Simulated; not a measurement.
# BN: energy landscapes

Aim: for BN, compute the harmonic modes and freeze in mode 4 at growing amplitude.

Method: DFT r2SCAN, scalar-relativistic, plane waves, PAW.

## (1) The structure to begin with

It takes space group P6_3mc (No. 186, hexagonal). The conventional cell has a = 2.554 Å, b = 2.554 Å, c = 4.227 Å, α = 90.00°, β = 90.00°, γ = 120.00°. B (site symmetry 3m) is surrounded by 4 N at 1.57 to 1.58 Å. N (site symmetry 3m) is surrounded by 4 B at 1.57 to 1.58 Å.

Structure file:

```
CELL_PARAMETERS angstrom
2.55394 0.00000 0.00000
-1.27697 2.21178 0.00000
0.00000 0.00000 4.22685
ATOMIC_POSITIONS crystal
B 0.66667 0.33333 0.99972
B 0.33333 0.66667 0.49972
N 0.66667 0.33333 0.62528
N 0.33333 0.66667 0.12528
```

It goes back to an entry of the Materials Project, which need not be the stable form.

No relaxation comes first: the listed cell is the starting point.

## (2) Zero of energy

The reference gives a free energy of -1087.9318 eV, pressure -4.74 GPa, largest force 0.025 eV/Å and gap on the mesh 5.76 eV. It was computed beforehand with the settings of the runs below.

## (3) Harmonic modes of this cell

The input, input.yaml:

```yaml
crystal:
  lattice:
    - [2.5539396017, 0.0, 0.0]
    - [-1.2769698009, 2.2117765748, 0.0]
    - [0.0, 0.0, 4.226855]
  atoms:
    - { symbol: B, position: [0.6666666667, 0.3333333333, 0.999724] }
    - { symbol: B, position: [0.3333333333, 0.6666666667, 0.499724] }
    - { symbol: "N", position: [0.6666666667, 0.3333333333, 0.625276] }
    - { symbol: "N", position: [0.3333333333, 0.6666666667, 0.125276] }
basis:
  ecutwfc: 500
kpoints:
  mp_grid: { grid: [12, 12, 6] }
hamiltonian:
  xc: r2scan
scf:
  occupations: { method: gaussian, width: 0.05 }
output:
  eigenvalues: true
phonons:
  method: fd
  supercell: [1, 1, 1]
  amplitude: 0.02
  eigenvectors: true
  dielectric: false
```

The run is started by

```sh
dft run input.yaml --threads 2 --pin off --max-ram 5120MiB --backend cpu --events-out ev --progress --plain --runs-dir out
```

Standard output (excerpt; [...] marks lines left out):

```text
Warning: RAYON_NUM_THREADS=2 ignored (pool sized by the plan → 2); use --threads N
[...]
Pseudopotentials: kind: paw
Pseudopotential: B, paw, valence charge 3, recommended cutoff 500 eV (meta_gga), B.paw
Pseudopotential: N, paw, valence charge 5, recommended cutoff 500 eV (meta_gga), N.paw
Functional definition: r2SCAN
[...]
Crystal: 4 atoms, lattice volume = 23.876 Å³
Basis set: ecut = 500 eV, 591 PW (Γ), exchange–correlation on 100×100×160 points (125 copies of the dense FFT grid, shifted against one another)
Bands: 12, of which v1, the nominal top of the filled ones, is band 8 counted from 1 (7 counted from 0)
Symmetry: 12 space group operations
k-points: 76 of 864 (time reversal used)
[...]
SCF iter   1: F=—  HF=-1087.746678 eV  |F-HF|=—  |Δ(HF+E_count)|=         —  Δρ=1.02e-2  dr2=1.67e-2  dr2_τ=6.27e-1  ethr=1.77e-3  ⟨swp⟩=6.1  Hψ=5431  notcnv=0
[...]
Symmetry: 2 space group operations
[...]
SCF iter   6: F=-1087.925977 eV  HF=-1087.925977 eV  |F-HF|=4.59e-11  |Δ(HF+E_count)|=  8.80e-10  Δρ=6.31e-7  dr2=2.91e-11  dr2_τ=2.12e-12  ethr=1.00e-12  ⟨swp⟩=3.0  Hψ=12015  notcnv=0
[...]
SCF converged after 2 iterations
Free energy (F): -1087.931749 eV
[...]
E sigma→0 (E₀):  -1087.931749 eV
Fermi energy:    13.879225 eV
[...]
--- Forces (eV/Å), atoms counted from 1 ---
  atom   1  B      0.00000000     0.00000000     0.02469822
  atom   2  B     -0.00000000    -0.00000000     0.02469822
  atom   3  N     -0.00000000    -0.00000000    -0.02470512
  atom   4  N      0.00000000     0.00000000    -0.02470512
[...]
--- Band table (eV; the first three rows and the last of 76) ---
  k-point 0: bands = ["-10.3458", "-6.1729", "-0.2092", "8.8249", "8.8249", "10.7235", "11.0016", "11.0016", "20.0645", "20.0645", "20.2416", "21.0579"]
[...]
--- Phonons: 4 displaced members + reference (amplitude 0.02 Å, Σ member SCF iterations 27) ---
  symmetry images taken by strict's conditions (phonons.symmetry_images: auto; settled by no image being taken that strict refuses)
  ASR residual: 1.559e-2 → 0.000e0 eV/Å²; symmetrization residual: 1.601e-2 eV/Å²
  largest component of a force at the reference: 2.5e-2 eV/Å
  ASR residual per site (eV/Å²): 1.51e-2 1.51e-2 1.56e-2 1.56e-2
  Γ frequencies (cm⁻¹): 0.00 0.00 0.00 485.74 485.74 933.54 933.54 956.25 1007.96 1040.71 1040.71 1137.11
  density of states and harmonic sums: on the 28×28×15 q-mesh, interpolated from the force constants of a 1×1×1 supercell (no non-analytic term)
  largest difference from the sums on the solved wave vectors: F 1.11e-1 eV, S 3.70e-4 and C_V 2.56e-4 eV/K
[...]
```

It took 10 s on 2 threads of AMD EPYC 9R45 (Zen 5), shared host; peak memory 0.59 GiB.

Wavenumbers in cm⁻¹, from the file of eigenvectors (i: imaginary; no LO–TO term): 1: 0, 2: 0, 3: 0, 4: 486, 5: 486, 6: 934, 7: 934, 8: 956, 9: 1008, 10: 1041, 11: 1041, 12: 1137. Three modes near zero are the rigid translations.

## (4) Next: freezing in a mode

Mode 4 of the phonon run on this cell, counted from the lowest, is frozen in: each atom moves by x times its row below, so x is the largest displacement.

```
atom     ux      uy     uz
  B1  0.000  -0.935  0.000
  B2  0.000   0.935  0.000
  N3  0.000   1.000  0.000
  N4  0.000  -1.000  0.000
```

## (5) At x = -0.300 Å

The input, input.yaml:

```yaml
crystal:
  lattice:
    - [2.5539396017, 0.0, 0.0]
    - [-1.2769698009, 2.2117765748, 0.0]
    - [0.0, 0.0, 4.226855]
  atoms:
    - { symbol: B, position: [0.7301055761, 0.4602111522, 0.999724] }
    - { symbol: B, position: [0.2698944239, 0.5397888478, 0.499724] }
    - { symbol: "N", position: [0.5988478817, 0.1976957633, 0.625276] }
    - { symbol: "N", position: [0.4011521183, 0.8023042367, 0.125276] }
basis:
  ecutwfc: 500
kpoints:
  mp_grid: { grid: [12, 12, 6] }
hamiltonian:
  xc: r2scan
scf:
  occupations: { method: gaussian, width: 0.05 }
output:
  forces: true
  stress: true
  eigenvalues: true
```

The run is started by

```sh
dft run input.yaml --threads 2 --pin off --max-ram 5120MiB --backend cpu --events-out ev --progress --plain --runs-dir out
```

Standard output (excerpt; [...] marks lines left out):

```text
Warning: RAYON_NUM_THREADS=2 ignored (pool sized by the plan → 2); use --threads N
[...]
[... 4 set-up lines as earlier in the session ...]
[...]
Crystal: 4 atoms, lattice volume = 23.876 Å³
Basis set: ecut = 500 eV, 591 PW (Γ), exchange–correlation on 80×80×128 points (64 copies of the dense FFT grid, shifted against one another)
Bands: 12, of which v1, the nominal top of the filled ones, is band 8 counted from 1 (7 counted from 0)
Symmetry: 4 space group operations
Space group: Cmc21 (ITA 36), of the structure as read, at distance tolerance 2.9e-5 Å
k-points: 172 of 864 (time reversal used)
[...]
SCF iter   1: F=—  HF=-1085.885973 eV  |F-HF|=—  |Δ(HF+E_count)|=         —  Δρ=1.09e-2  dr2=1.92e-2  dr2_τ=5.74e-1  ethr=1.77e-3  ⟨swp⟩=6.2  Hψ=12353  notcnv=0
[...]
SCF iter   6: F=-1086.071996 eV  HF=-1086.071996 eV  |F-HF|=1.50e-9  |Δ(HF+E_count)|=   4.65e-8  Δρ=8.46e-6  dr2=6.65e-9  dr2_τ=8.50e-10  ethr=6.25e-10  ⟨swp⟩=2.8  Hψ=8057  notcnv=0
[...]
SCF converged after 6 iterations
Free energy (F): -1086.071996 eV
[...]
E sigma→0 (E₀):  -1086.071996 eV
Fermi energy:    13.880215 eV
[...]
--- Forces (eV/Å), atoms counted from 1 ---
  atom   1  B      0.00000000    -1.92042435     0.48057079
  atom   2  B     -0.00000000     1.92042435     0.48057079
  atom   3  N     -0.00000000     4.35694599    -0.48058139
  atom   4  N      0.00000000    -4.35694599    -0.48058139
[...]
--- Stress (GPa, compression-positive) ---
      -13.599495      -0.000000       0.000000
       -0.000000     -12.922957       0.000000
        0.000000       0.000000      15.063163
  P = ⅓ Tr σ = -3.8198 GPa (-38.198 kbar)
--- Band table (eV; the first three rows and the last of 172) ---
  k-point 0: bands = ["-10.2533", "-5.9644", "0.1057", "9.2884", "9.6695", "10.1600", "10.4336", "11.8991", "19.5820", "19.7946", "20.9740", "21.3278"]
[...]
```

It took 1.5 s on 2 threads of AMD EPYC 9R45 (Zen 5), shared host; peak memory 0.48 GiB.

## (6) Point x = 0.225 Å

The input, input.yaml:

```yaml
crystal:
  lattice:
    - [2.5539396017, 0.0, 0.0]
    - [-1.2769698009, 2.2117765748, 0.0]
    - [0.0, 0.0, 4.226855]
  atoms:
    - { symbol: B, position: [0.6190874846, 0.2381749692, 0.999724] }
    - { symbol: B, position: [0.3809125154, 0.7618250308, 0.499724] }
    - { symbol: "N", position: [0.7175307554, 0.4350615108, 0.625276] }
    - { symbol: "N", position: [0.2824692446, 0.5649384892, 0.125276] }
basis:
  ecutwfc: 500
kpoints:
  mp_grid: { grid: [12, 12, 6] }
hamiltonian:
  xc: r2scan
scf:
  occupations: { method: gaussian, width: 0.05 }
output:
  forces: true
  stress: true
  eigenvalues: true
  write_density: true
  write_potential: true
  elf: true
  volumetric_format: npy
```

The run is started by

```sh
dft run input.yaml --threads 2 --pin off --max-ram 5120MiB --backend cpu --events-out ev --progress --plain --runs-dir out
```

Standard output (excerpt; [...] marks lines left out):

```text
[...]
SCF converged after 7 iterations
Free energy (F): -1086.919353 eV
[...]
E sigma→0 (E₀):  -1086.919353 eV
Fermi energy:    13.504619 eV
[...]
--- Forces (eV/Å), atoms counted from 1 ---
  atom   1  B     -0.00000000     2.02117174     0.27479739
  atom   2  B      0.00000000    -2.02117174     0.27479739
  atom   3  N      0.00000000    -2.48566162    -0.27482307
  atom   4  N     -0.00000000     2.48566162    -0.27482307
[...]
--- Stress (GPa, compression-positive) ---
        7.444905       0.000000      -0.000000
        0.000000     -26.381691       0.000000
       -0.000000       0.000000       2.578928
  P = ⅓ Tr σ = -5.4526 GPa (-54.526 kbar)
--- Band table (eV; the first three rows and the last of 172) ---
  k-point 0: bands = ["-10.2764", "-6.0692", "0.0055", "8.7977", "9.5163", "10.2592", "11.1527", "11.3104", "19.6561", "19.6562", "19.9149", "20.4763"]
[...]
```

Wall time 2 s (2 threads of AMD EPYC 9R45 (Zen 5), shared host); peak memory 0.49 GiB.

The maps below are laid out on this run's own conventional cell (a, b, c = 2.554, 4.424, 4.227 Å).

Density in a lattice plane of the grid's cell (edges 4.42 and 4.23 Å, at 0.000 of the third edge), which holds B and N.

Ten even steps from '0' (0.08 e/Å³) to '9' (3.59 e/Å³):
```
000011222211111011100000
000000000001111111100000
000000000000011222110000
000000000000012233321000
000000000000012456542100
000000000000123689864200
000000011111124799985210
000000111111235899985310
000000111011234688864210
000000110001223445432100
000000111011111222211000
000000111111110000000000
000001122211000000000000
000012333221000000000000
000124565421000000000000
000246898632100000000000
001258999742111111000000
001358999853211111100000
001246888643211011100000
000123454432210001100000
```
Columns run along the first of these edges and rows up along the second, over one cell in 24 and 20 even steps from the bottom left corner. Atoms in the plane (fractional): B at (0.62, 1.00), B at (0.38, 0.50), N at (0.72, 0.63), N at (0.28, 0.13).

ELF in the same plane.

Ten even steps from '0' (0.00) to '9' (0.92):
```
012456677888620001221000
001223344555433455432000
000000011122357898764200
000000000001368999986420
000000000012468998887631
000001122123578765577752
000012332224788631257762
000012331015899731257763
000012210004999864568752
000012100002899987777642
000012210002688877665421
000023455433455544332210
000246789875322111000000
002468999986310000000000
013678889986421000000000
025777556787532122110000
026775213688742223321000
036775213799851013321000
025786546899940001221000
024677778999820000121000
```
Columns run along the first of these edges and rows up along the second, over one cell in 24 and 20 even steps from the bottom left corner. Atoms in the plane (fractional): B at (0.62, 1.00), B at (0.38, 0.50), N at (0.72, 0.63), N at (0.28, 0.13).

Both are smooth fields of the valence electrons: close to the nuclei they are not physical.

Outside the cores ELF peaks at 0.93 on the B–N line, 0.8 Å from B.

## (7) Point x = -0.150 Å

The input, input.yaml:

```yaml
crystal:
  lattice:
    - [2.5539396017, 0.0, 0.0]
    - [-1.2769698009, 2.2117765748, 0.0]
    - [0.0, 0.0, 4.226855]
  atoms:
    - { symbol: B, position: [0.6983861214, 0.3967722427, 0.999724] }
    - { symbol: B, position: [0.3016138786, 0.6032277573, 0.499724] }
    - { symbol: "N", position: [0.6327572742, 0.2655145483, 0.625276] }
    - { symbol: "N", position: [0.3672427258, 0.7344854517, 0.125276] }
basis:
  ecutwfc: 500
kpoints:
  mp_grid: { grid: [12, 12, 6] }
hamiltonian:
  xc: r2scan
scf:
  occupations: { method: gaussian, width: 0.05 }
output:
  forces: true
  stress: true
  eigenvalues: true
```

The run is started by

```sh
dft run input.yaml --threads 2 --pin off --max-ram 5120MiB --backend cpu --events-out ev --progress --plain --runs-dir out
```

Standard output (excerpt; [...] marks lines left out):

```text
[...]
SCF converged after 6 iterations
Free energy (F): -1087.469398 eV
[...]
E sigma→0 (E₀):  -1087.469398 eV
Fermi energy:    13.766470 eV
[...]
--- Forces (eV/Å), atoms counted from 1 ---
  atom   1  B      0.00000000    -1.17940292     0.08646696
  atom   2  B     -0.00000000     1.17940292     0.08646696
  atom   3  N     -0.00000000     1.99739482    -0.08651343
  atom   4  N      0.00000000    -1.99739482    -0.08651343
[...]
--- Stress (GPa, compression-positive) ---
       -9.010810      -0.000000       0.000000
       -0.000000      -4.199813       0.000000
        0.000000       0.000000      -2.030613
  P = ⅓ Tr σ = -5.0804 GPa (-50.804 kbar)
--- Band table (eV; the first three rows and the last of 172) ---
  k-point 0: bands = ["-10.3185", "-6.1166", "-0.1192", "8.8463", "9.1389", "10.7307", "10.8857", "11.0322", "19.5177", "20.0980", "20.6556", "21.6679"]
[...]
```

Wall time 1.5 s (2 threads of AMD EPYC 9R45 (Zen 5), shared host); peak memory 0.47 GiB.

## (8) x = 0.075 Å

The input, input.yaml:

```yaml
crystal:
  lattice:
    - [2.5539396017, 0.0, 0.0]
    - [-1.2769698009, 2.2117765748, 0.0]
    - [0.0, 0.0, 4.226855]
  atoms:
    - { symbol: B, position: [0.6508069393, 0.3016138786, 0.999724] }
    - { symbol: B, position: [0.3491930607, 0.6983861214, 0.499724] }
    - { symbol: "N", position: [0.6836213629, 0.3672427258, 0.625276] }
    - { symbol: "N", position: [0.3163786371, 0.6327572742, 0.125276] }
basis:
  ecutwfc: 500
kpoints:
  mp_grid: { grid: [12, 12, 6] }
hamiltonian:
  xc: r2scan
scf:
  occupations: { method: gaussian, width: 0.05 }
output:
  forces: true
  stress: true
  eigenvalues: true
```

The run is started by

```sh
dft run input.yaml --threads 2 --pin off --max-ram 5120MiB --backend cpu --events-out ev --progress --plain --runs-dir out
```

Standard output (excerpt; [...] marks lines left out):

```text
[...]
SCF converged after 6 iterations
Free energy (F): -1087.817383 eV
[...]
E sigma→0 (E₀):  -1087.817383 eV
Fermi energy:    13.886896 eV
[...]
--- Forces (eV/Å), atoms counted from 1 ---
  atom   1  B     -0.00000000     0.68051510     0.03945989
  atom   2  B      0.00000000    -0.68051510     0.03945989
  atom   3  N      0.00000000    -0.88676888    -0.03948704
  atom   4  N     -0.00000000     0.88676888    -0.03948704
[...]
--- Stress (GPa, compression-positive) ---
       -1.384849       0.000000      -0.000000
        0.000000      -8.706832       0.000000
        0.000000       0.000000      -4.570641
  P = ⅓ Tr σ = -4.8874 GPa (-48.874 kbar)
--- Band table (eV; the first three rows and the last of 172) ---
  k-point 0: bands = ["-10.3380", "-6.1594", "-0.1848", "8.7584", "8.9721", "10.7972", "10.8209", "11.1007", "19.8443", "20.0850", "20.2096", "21.3919"]
[...]
```

Run time: 1.5 s. Hardware: 2 threads of AMD EPYC 9R45 (Zen 5), shared host; peak memory 0.48 GiB.

## (9) Point x = 0.300 Å

The input, input.yaml:

```yaml
crystal:
  lattice:
    - [2.5539396017, 0.0, 0.0]
    - [-1.2769698009, 2.2117765748, 0.0]
    - [0.0, 0.0, 4.226855]
  atoms:
    - { symbol: B, position: [0.6032277573, 0.2064555145, 0.999724] }
    - { symbol: B, position: [0.3967722427, 0.7935444855, 0.499724] }
    - { symbol: "N", position: [0.7344854517, 0.4689709033, 0.625276] }
    - { symbol: "N", position: [0.2655145483, 0.5310290967, 0.125276] }
basis:
  ecutwfc: 500
kpoints:
  mp_grid: { grid: [12, 12, 6] }
hamiltonian:
  xc: r2scan
scf:
  occupations: { method: gaussian, width: 0.05 }
output:
  forces: true
  stress: true
  eigenvalues: true
```

The run is started by

```sh
dft run input.yaml --threads 2 --pin off --max-ram 5120MiB --backend cpu --events-out ev --progress --plain --runs-dir out
```

Standard output (excerpt; [...] marks lines left out):

```text
[...]
SCF converged after 7 iterations
Free energy (F): -1086.178451 eV
[...]
E sigma→0 (E₀):  -1086.178451 eV
Fermi energy:    13.147109 eV
[...]
--- Forces (eV/Å), atoms counted from 1 ---
  atom   1  B     -0.00000000     2.52059313     0.59098654
  atom   2  B      0.00000000    -2.52059313     0.59098654
  atom   3  N      0.00000000    -3.07684111    -0.59103160
  atom   4  N     -0.00000000     3.07684111    -0.59103160
[...]
--- Stress (GPa, compression-positive) ---
       12.534073       0.000000       0.000000
        0.000000     -38.937879       0.000000
        0.000000       0.000000      10.608284
  P = ⅓ Tr σ = -5.2652 GPa (-52.652 kbar)
--- Band table (eV; the first three rows and the last of 172) ---
  k-point 0: bands = ["-10.2270", "-6.0084", "0.1565", "8.8914", "9.8592", "9.9907", "11.0796", "11.6724", "19.3947", "19.5003", "19.7200", "20.0876"]
[...]
```

Run time: 1.7 s. Hardware: 2 threads of AMD EPYC 9R45 (Zen 5), shared host; peak memory 0.48 GiB.

## (10) x = -0.225 Å

The input, input.yaml:

```yaml
crystal:
  lattice:
    - [2.5539396017, 0.0, 0.0]
    - [-1.2769698009, 2.2117765748, 0.0]
    - [0.0, 0.0, 4.226855]
  atoms:
    - { symbol: B, position: [0.7142458487, 0.4284916975, 0.999724] }
    - { symbol: B, position: [0.2857541513, 0.5715083025, 0.499724] }
    - { symbol: "N", position: [0.6158025779, 0.2316051558, 0.625276] }
    - { symbol: "N", position: [0.3841974221, 0.7683948442, 0.125276] }
basis:
  ecutwfc: 500
kpoints:
  mp_grid: { grid: [12, 12, 6] }
hamiltonian:
  xc: r2scan
scf:
  occupations: { method: gaussian, width: 0.05 }
output:
  forces: true
  stress: true
  eigenvalues: true
```

The run is started by

```sh
dft run input.yaml --threads 2 --pin off --max-ram 5120MiB --backend cpu --events-out ev --progress --plain --runs-dir out
```

Standard output (excerpt; [...] marks lines left out):

```text
Warning: RAYON_NUM_THREADS=2 ignored (pool sized by the plan → 2); use --threads N
[...]
[... 4 set-up lines as earlier in the session ...]
[...]
Crystal: 4 atoms, lattice volume = 23.876 Å³
Basis set: ecut = 500 eV, 591 PW (Γ), exchange–correlation on 80×80×128 points (64 copies of the dense FFT grid, shifted against one another)
Bands: 12, of which v1, the nominal top of the filled ones, is band 8 counted from 1 (7 counted from 0)
[... 2 set-up lines as earlier in the session ...]
k-points: 172 of 864 (time reversal used)
[...]
SCF iter   1: F=—  HF=-1086.700607 eV  |F-HF|=—  |Δ(HF+E_count)|=         —  Δρ=1.05e-2  dr2=1.72e-2  dr2_τ=5.93e-1  ethr=1.77e-3  ⟨swp⟩=6.2  Hψ=12594  notcnv=0
[...]
SCF iter   6: F=-1086.886062 eV  HF=-1086.886062 eV  |F-HF|=1.41e-9  |Δ(HF+E_count)|=   2.70e-8  Δρ=8.58e-6  dr2=8.70e-9  dr2_τ=8.14e-10  ethr=6.25e-10  ⟨swp⟩=5.0  Hψ=9546  notcnv=0
[...]
SCF converged after 6 iterations
Free energy (F): -1086.886062 eV
[...]
E sigma→0 (E₀):  -1086.886062 eV
Fermi energy:    13.815172 eV
[...]
--- Forces (eV/Å), atoms counted from 1 ---
  atom   1  B      0.00000000    -1.62470817     0.21645395
  atom   2  B     -0.00000000     1.62470817     0.21645395
  atom   3  N     -0.00000000     3.15312557    -0.21648089
  atom   4  N      0.00000000    -3.15312557    -0.21648089
[...]
--- Stress (GPa, compression-positive) ---
      -11.138936      -0.000000       0.000000
       -0.000000      -7.544833       0.000000
        0.000000       0.000000       3.948024
  P = ⅓ Tr σ = -4.9119 GPa (-49.119 kbar)
--- Band table (eV; the first three rows and the last of 172) ---
  k-point 0: bands = ["-10.2887", "-6.0497", "-0.0181", "9.0186", "9.3806", "10.5728", "10.5819", "11.4068", "19.5533", "19.8965", "20.9893", "21.3194"]
[...]
```

Run time: 1.6 s. Hardware: 2 threads of AMD EPYC 9R45 (Zen 5), shared host; peak memory 0.47 GiB.

## (11) At x = 0.150 Å

The input, input.yaml:

```yaml
crystal:
  lattice:
    - [2.5539396017, 0.0, 0.0]
    - [-1.2769698009, 2.2117765748, 0.0]
    - [0.0, 0.0, 4.226855]
  atoms:
    - { symbol: B, position: [0.634947212, 0.2698944239, 0.999724] }
    - { symbol: B, position: [0.365052788, 0.7301055761, 0.499724] }
    - { symbol: "N", position: [0.7005760592, 0.4011521183, 0.625276] }
    - { symbol: "N", position: [0.2994239408, 0.5988478817, 0.125276] }
basis:
  ecutwfc: 500
kpoints:
  mp_grid: { grid: [12, 12, 6] }
hamiltonian:
  xc: r2scan
scf:
  occupations: { method: gaussian, width: 0.05 }
output:
  forces: true
  stress: true
  eigenvalues: true
```

The run is started by

```sh
dft run input.yaml --threads 2 --pin off --max-ram 5120MiB --backend cpu --events-out ev --progress --plain --runs-dir out
```

Standard output (excerpt; [...] marks lines left out):

```text
[...]
SCF converged after 6 iterations
Free energy (F): -1087.476232 eV
[...]
E sigma→0 (E₀):  -1087.476232 eV
Fermi energy:    13.775643 eV
[...]
--- Forces (eV/Å), atoms counted from 1 ---
  atom   1  B     -0.00000000     1.37620884     0.10644080
  atom   2  B      0.00000000    -1.37620884     0.10644080
  atom   3  N      0.00000000    -1.72723552    -0.10648820
  atom   4  N     -0.00000000     1.72723552    -0.10648820
[...]
--- Stress (GPa, compression-positive) ---
        2.644886       0.000000       0.000000
        0.000000     -16.016028       0.000000
        0.000000       0.000000      -2.292218
  P = ⅓ Tr σ = -5.2211 GPa (-52.211 kbar)
--- Band table (eV; the first three rows and the last of 172) ---
  k-point 0: bands = ["-10.3145", "-6.1225", "-0.1117", "8.7510", "9.2098", "10.5531", "11.0037", "11.1562", "19.7019", "19.8684", "20.1146", "21.2430"]
[...]
```

It took 1.5 s on 2 threads of AMD EPYC 9R45 (Zen 5), shared host; peak memory 0.48 GiB.

(Continued in part 2 of 2.)
